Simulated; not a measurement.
# InH3 (triplet): one geometry, many settings at distance In1–H2 = 3.885 Å

Aim: run InH3 (triplet) at one geometry under a spread of methods and options, and see what each costs and gives.

The runs use an electronic-structure code, Gaussian basis; the settings change from run to run.

32 further runs of the same task are left out: 6 for a known fault of the program, 20 that didn't finish, 6 set aside as unsound or not needed.

### Step 1. The geometry

The geometry derives from a PBE0/def2-TZVP stationary point (not a proven minimum). One bond is set to the value named and the two fragments are kept rigid. No spin-orbit coupling is included. Elements past krypton take def2 core potentials.

4 atoms, charge 0, spin multiplicity 3.

Atoms are counted from 1 here; the program's logs count them from 0.

Bond lengths: H3–H4 0.769 Å.

As a file:

```xyz
4
charge 0, multiplicity 3
In    0.0000    0.0350   -0.0360
H     0.0000   -3.8142   -0.5619
H     0.3845   -0.0890    2.3312
H    -0.3845   -0.0890    2.3312
```

### Step 2. MRCISD+Q(6,5)/def2-SVP

in.yaml

```yaml
crystal:
  periodic: [false, false, false]
  atoms:
    - {symbol: In, position_ang: [0.000000, 0.035046, -0.035997]}
    - {symbol: H, position_ang: [0.000000, -3.814197, -0.561875]}
    - {symbol: H, position_ang: [0.384545, -0.089028, 2.331207]}
    - {symbol: H, position_ang: [-0.384545, -0.089028, 2.331207]}
basis:
  gaussian: {orbitals: def2-SVP}
magnetization: {spin_polarized: false, initial_magnetization: 2}
hamiltonian: {pseudopotentials: {relativity: none}}
correlation: {method: fic_mrcisd_q, electrons: outside_noble_gas, active_space: {window: {electrons: 6, orbitals: 5}, states: [{multiplicity: 3, weights: [1, 1, 1, 1]}, {multiplicity: 5, weights: [1]}], root: 3}}
```

Command:

```
$ dft run in.yaml --threads 1 --pin off --events-out ev --progress --plain --max-ram 2393MiB
```

Log:

```text
Functional definition: HF
  name "HF"
  cite "Fock, Z. Phys. 61, 126 (1930) doi:10.1007/BF01340294"
  parent pbe
  exchange = exact_x
  correlation = 0
850 factors; integrals over basis functions are off by at most 1.9e-7 eV
mean field evaluation 1: about -5191.7996 eV, gradient 7.1e0 eV
mean field evaluation 2: about -5191.8154 eV, gradient 7.1e0 eV
mean field evaluation 4: about -5192.4708 eV, gradient 1.5e0 eV
mean field evaluation 8: about -5192.5084 eV, gradient 1.0e-3 eV
mean field evaluation 16: about -5192.2922 eV, gradient 1.5e-1 eV
mean field evaluation 32: about -5192.5053 eV, gradient 1.1e-1 eV
mean field evaluation 64: about -5191.7301 eV, gradient 7.4e0 eV
mean field -5192.50845156 eV, -190.8211659863 hartree, gradient 1.1e-6 eV, S^2 2.000000; 8 other end points of the search recorded, 0 dependent functions left out
reference -5192.50845156 eV, -190.8211659863 hartree; 13, 11 occupied and 28, 30 virtual orbitals, 850 factors
state -5192.70014638 eV, -190.8282106411 hartree
state -5192.45433589 eV, -190.8191772722 hartree
state -5190.06310646 eV, -190.7313012114 hartree
state -5187.59126465 eV, -190.6404627002 hartree
contracted CI cycle   1: correlation 0.00000000 eV, 0.0000000000 hartree, residual 9.56e0 eV
contracted CI cycle   2: correlation -1.79751004 eV, -0.0660572755 hartree, residual 1.86e0 eV
contracted CI cycle   3: correlation -1.88114324 eV, -0.0691307391 hartree, residual 4.84e-1 eV
contracted CI cycle   4: correlation -1.88623923 eV, -0.0693180130 hartree, residual 1.51e-1 eV
contracted CI cycle   5: correlation -1.88671373 eV, -0.0693354508 hartree, residual 4.33e-2 eV
contracted CI cycle   6: correlation -1.88676454 eV, -0.0693373180 hartree, residual 1.65e-2 eV
contracted CI cycle   7: correlation -1.88677072 eV, -0.0693375451 hartree, residual 6.01e-3 eV
contracted CI cycle   8: correlation -1.88677137 eV, -0.0693375690 hartree, residual 1.77e-3 eV
contracted CI cycle   9: correlation -1.88677144 eV, -0.0693375716 hartree, residual 7.00e-4 eV
state -5192.70014638 eV, -190.8282106411 hartree; corrected -5194.70011098 eV, -190.9017079842 hartree
contracted CI cycle   1: correlation 0.00000000 eV, 0.0000000000 hartree, residual 9.54e0 eV
contracted CI cycle   2: correlation -1.80931466 eV, -0.0664910873 hartree, residual 1.90e0 eV
contracted CI cycle   3: correlation -1.89328174 eV, -0.0695768207 hartree, residual 4.98e-1 eV
contracted CI cycle   4: correlation -1.89854208 eV, -0.0697701344 hartree, residual 1.51e-1 eV
contracted CI cycle   5: correlation -1.89894325 eV, -0.0697848773 hartree, residual 3.74e-2 eV
contracted CI cycle   6: correlation -1.89897206 eV, -0.0697859359 hartree, residual 1.13e-2 eV
contracted CI cycle   7: correlation -1.89897485 eV, -0.0697860387 hartree, residual 4.05e-3 eV
contracted CI cycle   8: correlation -1.89897517 eV, -0.0697860504 hartree, residual 1.23e-3 eV
contracted CI cycle   9: correlation -1.89897521 eV, -0.0697860519 hartree, residual 4.81e-4 eV
state -5192.45433589 eV, -190.8191772722 hartree; corrected -5194.46710665 eV, -190.8931452333 hartree
contracted CI cycle   1: correlation 0.00000000 eV, 0.0000000000 hartree, residual 8.75e0 eV
contracted CI cycle   2: correlation -1.26727996 eV, -0.0465716795 hartree, residual 1.84e0 eV
contracted CI cycle   3: correlation -1.31989095 eV, -0.0485050976 hartree, residual 4.56e-1 eV
contracted CI cycle   4: correlation -1.32418257 eV, -0.0486628120 hartree, residual 1.33e-1 eV
contracted CI cycle   5: correlation -1.32453214 eV, -0.0486756583 hartree, residual 3.37e-2 eV
contracted CI cycle   6: correlation -1.32455986 eV, -0.0486766769 hartree, residual 1.20e-2 eV
contracted CI cycle   7: correlation -1.32456339 eV, -0.0486768068 hartree, residual 4.98e-3 eV
contracted CI cycle   8: correlation -1.32456394 eV, -0.0486768271 hartree, residual 1.74e-3 eV
contracted CI cycle   9: correlation -1.32456399 eV, -0.0486768290 hartree, residual 5.01e-4 eV
state -5190.06310646 eV, -190.7313012114 hartree; corrected -5191.43208630 eV, -190.7816102924 hartree
contracted CI cycle   1: correlation 0.00000000 eV, 0.0000000000 hartree, residual 9.42e0 eV
contracted CI cycle   2: correlation -1.96812739 eV, -0.0723273474 hartree, residual 1.87e0 eV
contracted CI cycle   3: correlation -2.09639079 eV, -0.0770409405 hartree, residual 8.45e-1 eV
contracted CI cycle   4: correlation -2.02036126 eV, -0.0742469070 hartree, residual 1.39e0 eV
contracted CI cycle   5: correlation -2.05481115 eV, -0.0755129168 hartree, residual 3.33e-1 eV
contracted CI cycle   6: correlation -2.05878266 eV, -0.0756588673 hartree, residual 1.54e-1 eV
contracted CI cycle   7: correlation -2.05947805 eV, -0.0756844224 hartree, residual 7.82e-2 eV
contracted CI cycle   8: correlation -2.05969510 eV, -0.0756923987 hartree, residual 4.14e-2 eV
contracted CI cycle   9: correlation -2.05975730 eV, -0.0756946845 hartree, residual 2.23e-2 eV
contracted CI cycle  10: correlation -2.05977638 eV, -0.0756953857 hartree, residual 1.30e-2 eV
contracted CI cycle  11: correlation -2.05978844 eV, -0.0756958289 hartree, residual 1.70e-2 eV
contracted CI cycle  12: correlation -2.05977757 eV, -0.0756954294 hartree, residual 1.20e-2 eV
contracted CI cycle  13: correlation -2.05978016 eV, -0.0756955247 hartree, residual 3.26e-3 eV
contracted CI cycle  14: correlation -2.05978041 eV, -0.0756955339 hartree, residual 9.30e-4 eV
contracted CI cycle  15: correlation -2.05978044 eV, -0.0756955352 hartree, residual 6.09e-4 eV
state -5187.59126465 eV, -190.6404627002 hartree; corrected -5189.84338649 eV, -190.7232266513 hartree
state -5189.92967986 eV, -190.7263978742 hartree
contracted CI cycle   1: correlation 0.00000000 eV, 0.0000000000 hartree, residual 8.71e0 eV
contracted CI cycle   2: correlation -1.25944612 eV, -0.0462837914 hartree, residual 1.80e0 eV
contracted CI cycle   3: correlation -1.30658511 eV, -0.0480161173 hartree, residual 3.78e-1 eV
contracted CI cycle   4: correlation -1.30932751 eV, -0.0481168986 hartree, residual 1.02e-1 eV
contracted CI cycle   5: correlation -1.30951804 eV, -0.0481239003 hartree, residual 2.56e-2 eV
contracted CI cycle   6: correlation -1.30953279 eV, -0.0481244422 hartree, residual 8.21e-3 eV
contracted CI cycle   7: correlation -1.30953465 eV, -0.0481245109 hartree, residual 2.60e-3 eV
contracted CI cycle   8: correlation -1.30953478 eV, -0.0481245157 hartree, residual 6.83e-4 eV
state -5189.92967986 eV, -190.7263978742 hartree; corrected -5191.28234721 eV, -190.7761074826 hartree
Total energy: -5189.84338649 eV, -190.7232266513 hartree
```

It took 7 s on 1 thread of AMD EPYC, shared host.


### Step 3. MP2 on UHF/def2-SVP

in.yaml

```yaml
crystal:
  periodic: [false, false, false]
  atoms:
    - {symbol: In, position_ang: [0.000000, 0.035046, -0.035997]}
    - {symbol: H, position_ang: [0.000000, -3.814197, -0.561875]}
    - {symbol: H, position_ang: [0.384545, -0.089028, 2.331207]}
    - {symbol: H, position_ang: [-0.384545, -0.089028, 2.331207]}
basis:
  gaussian: {orbitals: def2-SVP}
magnetization: {spin_polarized: true, initial_magnetization: 2}
correlation: {method: mp2, electrons: valence}
```

The command is unchanged.

Log:

```text
Functional definition: HF
  name "HF"
  cite "Fock, Z. Phys. 61, 126 (1930) doi:10.1007/BF01340294"
  parent pbe
  exchange = exact_x
  correlation = 0
494 factors; integrals over basis functions are off by at most 6.0e-4 eV
mean field evaluation 1: about -5191.8578 eV, gradient 6.0e0 eV
mean field evaluation 2: about -5191.8744 eV, gradient 6.0e0 eV
mean field evaluation 4: about -5192.5684 eV, gradient 5.0e-1 eV
mean field evaluation 8: about -5192.5786 eV, gradient 7.1e-2 eV
mean field evaluation 16: about -5192.0076 eV, gradient 4.1e0 eV
mean field evaluation 32: about -5192.5788 eV, gradient 5.2e-2 eV
mean field evaluation 64: about -5192.3588 eV, gradient 3.8e-1 eV
mean field -5192.57891516 eV, -190.8237554757 hartree, gradient 1.5e-6 eV, S^2 2.012750; 10 other end points of the search recorded, 0 dependent functions left out
4 core orbitals not correlated: weight in the atoms' cores, before any rotation towards them, 1.000 or more for the frozen orbitals, at most 0.000 for the correlated occupied ones
reference -5192.57891516 eV, -190.8237554757 hartree; 9, 7 occupied and 28, 30 virtual orbitals, 494 factors
second order -2.20181867 eV of doubles, -0.00000000 eV of singles
Total energy: -5194.78073383 eV, -190.9046708194 hartree
```

It took 2.6 s on 1 thread of AMD EPYC, shared host.

From the report: ⟨S²⟩ of the determinant 2.013 (pure triplet: 2.00).

### Step 4. HF/def2-SVPD

in.yaml: that of step 3 with these lines changed.

```diff
@@ -8,4 +8,6 @@
 basis:
-  gaussian: {orbitals: def2-SVP}
+  gaussian: {orbitals: def2-SVPD}
 magnetization: {spin_polarized: true, initial_magnetization: 2}
-correlation: {method: mp2, electrons: valence}
+hamiltonian: {xc: hf}
+accuracy: high
+output: {orbitals: {seedname: orbitals}}
```

Launched as before.

Log:

```text
Functional definition: HF
  name "HF"
  cite "Fock, Z. Phys. 61, 126 (1930) doi:10.1007/BF01340294"
  parent pbe
  exchange = exact_x
  correlation = 0
1259 factors; integrals over basis functions are off by at most 2.7e-9 eV
mean field evaluation 1: about -5191.8680 eV, gradient 6.0e0 eV
mean field evaluation 2: about -5191.8695 eV, gradient 6.0e0 eV
mean field evaluation 4: about -5192.5936 eV, gradient 5.5e-1 eV
mean field evaluation 8: about -5192.6044 eV, gradient 4.0e-3 eV
mean field evaluation 16: about -5191.5759 eV, gradient 6.9e0 eV
mean field evaluation 32: about -5191.8231 eV, gradient 3.9e0 eV
mean field evaluation 64: about -5191.7314 eV, gradient 3.5e0 eV
mean field evaluation 96: about -5192.5946 eV, gradient 3.8e-1 eV
mean field evaluation 128: about -5192.6044 eV, gradient 2.8e-5 eV
mean field -5192.60442719 eV, -190.8246930257 hartree, gradient 1.6e-8 eV, S^2 2.017062; 5 other end points of the search recorded, 0 dependent functions left out
reference -5192.60442719 eV, -190.8246930257 hartree; 13, 11 occupied and 43, 45 virtual orbitals, 1259 factors
Total energy: -5192.60442719 eV, -190.8246930257 hartree
```

Run time: 8.5 s. Hardware: 1 thread of AMD EPYC, shared host.

From the report: ⟨S²⟩ of the determinant 2.017 (pure triplet: 2.00).

### Step 5. MRCISD+Q(relaxed)(6,6)/def2-SVP

in.yaml

```yaml
crystal:
  periodic: [false, false, false]
  atoms:
    - {symbol: In, position_ang: [0.000000, 0.035046, -0.035997]}
    - {symbol: H, position_ang: [0.000000, -3.814197, -0.561875]}
    - {symbol: H, position_ang: [0.384545, -0.089028, 2.331207]}
    - {symbol: H, position_ang: [-0.384545, -0.089028, 2.331207]}
basis:
  gaussian: {orbitals: def2-SVP}
magnetization: {spin_polarized: false, initial_magnetization: 2}
hamiltonian: {pseudopotentials: {relativity: none}}
correlation: {method: fic_mrcisd_q_relaxed, electrons: outside_noble_gas, active_space: {window: {electrons: 6, orbitals: 6}}}
scf: {lower_state_search: light}
```

Same command.

Log:

```text
Functional definition: HF
  name "HF"
  cite "Fock, Z. Phys. 61, 126 (1930) doi:10.1007/BF01340294"
  parent pbe
  exchange = exact_x
  correlation = 0
494 factors; integrals over basis functions are off by at most 6.0e-4 eV
mean field evaluation 1: about -5191.8001 eV, gradient 7.1e0 eV
mean field evaluation 2: about -5191.8152 eV, gradient 7.1e0 eV
mean field evaluation 4: about -5192.4708 eV, gradient 1.5e0 eV
mean field evaluation 8: about -5192.5084 eV, gradient 1.0e-3 eV
mean field evaluation 16: about -5192.2913 eV, gradient 1.5e-1 eV
mean field evaluation 32: about -5192.5052 eV, gradient 1.2e-1 eV
mean field evaluation 64: about -5192.2905 eV, gradient 4.8e-3 eV
mean field -5192.50838984 eV, -190.8211637182 hartree, gradient 1.1e-6 eV, S^2 2.000000; 8 other end points of the search recorded, 0 dependent functions left out
reference -5192.50838984 eV, -190.8211637182 hartree; 13, 11 occupied and 28, 30 virtual orbitals, 494 factors
state -5193.32692359 eV, -190.8512442787 hartree
contracted CI cycle   1: correlation 0.00000000 eV, 0.0000000000 hartree, residual 7.65e0 eV
contracted CI cycle   2: correlation -1.22625416 eV, -0.0450640091 hartree, residual 1.67e0 eV
contracted CI cycle   3: correlation -1.28940531 eV, -0.0473847713 hartree, residual 7.25e-1 eV
contracted CI cycle   4: correlation -1.30326531 eV, -0.0478941168 hartree, residual 2.91e-1 eV
contracted CI cycle   5: correlation -1.30559532 eV, -0.0479797432 hartree, residual 1.38e-1 eV
contracted CI cycle   6: correlation -1.30605038 eV, -0.0479964663 hartree, residual 6.38e-2 eV
contracted CI cycle   7: correlation -1.30616868 eV, -0.0480008137 hartree, residual 3.55e-2 eV
contracted CI cycle   8: correlation -1.30620347 eV, -0.0480020923 hartree, residual 1.70e-2 eV
contracted CI cycle   9: correlation -1.30621027 eV, -0.0480023419 hartree, residual 7.74e-3 eV
contracted CI cycle  10: correlation -1.30621162 eV, -0.0480023916 hartree, residual 2.89e-3 eV
contracted CI cycle  11: correlation -1.30621180 eV, -0.0480023981 hartree, residual 1.12e-3 eV
state -5193.32692359 eV, -190.8512442787 hartree; corrected -5194.69288636 eV, -190.9014424843 hartree
state -5193.06718536 eV, -190.8416990745 hartree
contracted CI cycle   1: correlation 0.00000000 eV, 0.0000000000 hartree, residual 9.13e0 eV
contracted CI cycle   2: correlation -1.47484769 eV, -0.0541996528 hartree, residual 1.89e0 eV
contracted CI cycle   3: correlation -1.55102772 eV, -0.0569992174 hartree, residual 6.63e-1 eV
contracted CI cycle   4: correlation -1.55961912 eV, -0.0573149456 hartree, residual 2.00e-1 eV
contracted CI cycle   5: correlation -1.56051472 eV, -0.0573478584 hartree, residual 7.00e-2 eV
contracted CI cycle   6: correlation -1.56063140 eV, -0.0573521463 hartree, residual 2.21e-2 eV
contracted CI cycle   7: correlation -1.56064139 eV, -0.0573525134 hartree, residual 6.05e-3 eV
contracted CI cycle   8: correlation -1.56064227 eV, -0.0573525457 hartree, residual 2.22e-3 eV
contracted CI cycle   9: correlation -1.56064239 eV, -0.0573525501 hartree, residual 7.58e-4 eV
state -5193.06718536 eV, -190.8416990745 hartree; corrected -5194.69574048 eV, -190.9015473715 hartree
state -5193.06718536 eV, -190.8416990745 hartree; corrected -5194.69574048 eV, -190.9015473715 hartree
the orbitals are reached from a further start. From the first start the search ends at -5193.32602227 eV, -190.8512111555 hartree
WARN: the results are in doubt because another end's mean lies 0.260 eV lower, and its corrected mean 0.003 eV higher
Total energy: -5194.69574048 eV, -190.9015473715 hartree
In doubt: another end's mean lies 0.260 eV lower, and its corrected mean 0.003 eV higher
```

It took 9 s on 1 thread of AMD EPYC, shared host.

From the report: 200 determinants; active occupations 2.00, 1.93, 1.00, 1.00, 0.04, 0.03. The program marks this result as in doubt; its last lines say why.

### Step 6. CISDT/def2-SVP

in.yaml: that of step 5 with these lines changed.

```diff
@@ -10,4 +10,2 @@
 magnetization: {spin_polarized: false, initial_magnetization: 2}
-hamiltonian: {pseudopotentials: {relativity: none}}
-correlation: {method: fic_mrcisd_q_relaxed, electrons: outside_noble_gas, active_space: {window: {electrons: 6, orbitals: 6}}}
-scf: {lower_state_search: light}
+correlation: {active_space: {ras: {orbitals: [2, 2, 28], electrons: 6, max_holes: 3, max_particles: 3}, fixed_orbitals: true}}
```

The command is unchanged.

Log:

```text
Functional definition: HF
  name "HF"
  cite "Fock, Z. Phys. 61, 126 (1930) doi:10.1007/BF01340294"
  parent pbe
  exchange = exact_x
  correlation = 0
494 factors; integrals over basis functions are off by at most 6.0e-4 eV
mean field evaluation 1: about -5191.8001 eV, gradient 7.1e0 eV
mean field evaluation 2: about -5191.8152 eV, gradient 7.1e0 eV
mean field evaluation 4: about -5192.4708 eV, gradient 1.5e0 eV
mean field evaluation 8: about -5192.5084 eV, gradient 1.0e-3 eV
mean field evaluation 16: about -5192.2913 eV, gradient 1.5e-1 eV
mean field evaluation 32: about -5192.5052 eV, gradient 1.2e-1 eV
mean field evaluation 64: about -5192.2905 eV, gradient 4.8e-3 eV
mean field -5192.50838984 eV, -190.8211637182 hartree, gradient 1.1e-6 eV, S^2 2.000000; 8 other end points of the search recorded, 0 dependent functions left out
reference -5192.50838984 eV, -190.8211637182 hartree; 13, 11 occupied and 28, 30 virtual orbitals, 494 factors
state -5194.60955096 eV, -190.8983799649 hartree
Total energy: -5194.60955096 eV, -190.8983799649 hartree
```

It took 5 s on 1 thread of AMD EPYC, shared host.

From the report: 266,454 determinants.

### Step 7. NEVPT2(2,4)/def2-SVP

in.yaml: that of step 6 with these lines changed.

```diff
@@ -10,2 +10,3 @@
 magnetization: {spin_polarized: false, initial_magnetization: 2}
-correlation: {active_space: {ras: {orbitals: [2, 2, 28], electrons: 6, max_holes: 3, max_particles: 3}, fixed_orbitals: true}}
+correlation: {method: sc_nevpt2, electrons: all, active_space: {window: {electrons: 2, orbitals: 4}, states: [{multiplicity: 3, weights: [0.5, 1, 0.5]}], root: 1}}
+output: {forces: true}
```

The command is unchanged.

Log:

```text
Functional definition: HF
  name "HF"
  cite "Fock, Z. Phys. 61, 126 (1930) doi:10.1007/BF01340294"
  parent pbe
  exchange = exact_x
  correlation = 0
850 factors; integrals over basis functions are off by at most 1.9e-7 eV
mean field evaluation 1: about -5191.7996 eV, gradient 7.1e0 eV
mean field evaluation 2: about -5191.8154 eV, gradient 7.1e0 eV
mean field evaluation 4: about -5192.4708 eV, gradient 1.5e0 eV
mean field evaluation 8: about -5192.5084 eV, gradient 1.0e-3 eV
mean field evaluation 16: about -5192.2922 eV, gradient 1.5e-1 eV
mean field evaluation 32: about -5192.5053 eV, gradient 1.1e-1 eV
mean field evaluation 64: about -5191.7301 eV, gradient 7.4e0 eV
mean field -5192.50845156 eV, -190.8211659863 hartree, gradient 1.1e-6 eV, S^2 2.000000; 8 other end points of the search recorded, 0 dependent functions left out
reference -5192.50845156 eV, -190.8211659863 hartree; 13, 11 occupied and 28, 30 virtual orbitals, 850 factors
state -5192.50223550 eV, -190.8209375502 hartree
state -5192.28811276 eV, -190.8130686847 hartree
state -5191.21797532 eV, -190.7737418593 hartree
state -5192.50223550 eV, -190.8209375502 hartree; corrected -5195.24244383 eV, -190.9216383490 hartree
state -5192.28811276 eV, -190.8130686847 hartree; corrected -5195.00836293 eV, -190.9130360344 hartree
state -5191.21797532 eV, -190.7737418593 hartree; corrected -5193.99287327 eV, -190.8757174779 hartree
the calculation of the forces begins
Total energy: -5195.00836293 eV, -190.9130360344 hartree
Atom 0 at     0.000000     0.035046    -0.035997 Å, force    -0.000000     0.195491    -0.889110 eV/Å
Atom 1 at     0.000000    -3.814197    -0.561875 Å, force    -0.000000    -0.157590    -0.027776 eV/Å
Atom 2 at     0.384545    -0.089028     2.331207 Å, force    -0.642159    -0.018950     0.458443 eV/Å
Atom 3 at    -0.384545    -0.089028     2.331207 Å, force     0.642159    -0.018950     0.458443 eV/Å
Dipole moment:     0.000000    -0.077933     0.253121 e Å
```

Run time: 6.5 s. Hardware: 1 thread of AMD EPYC, shared host.


(Continued in part 2 of 2.)
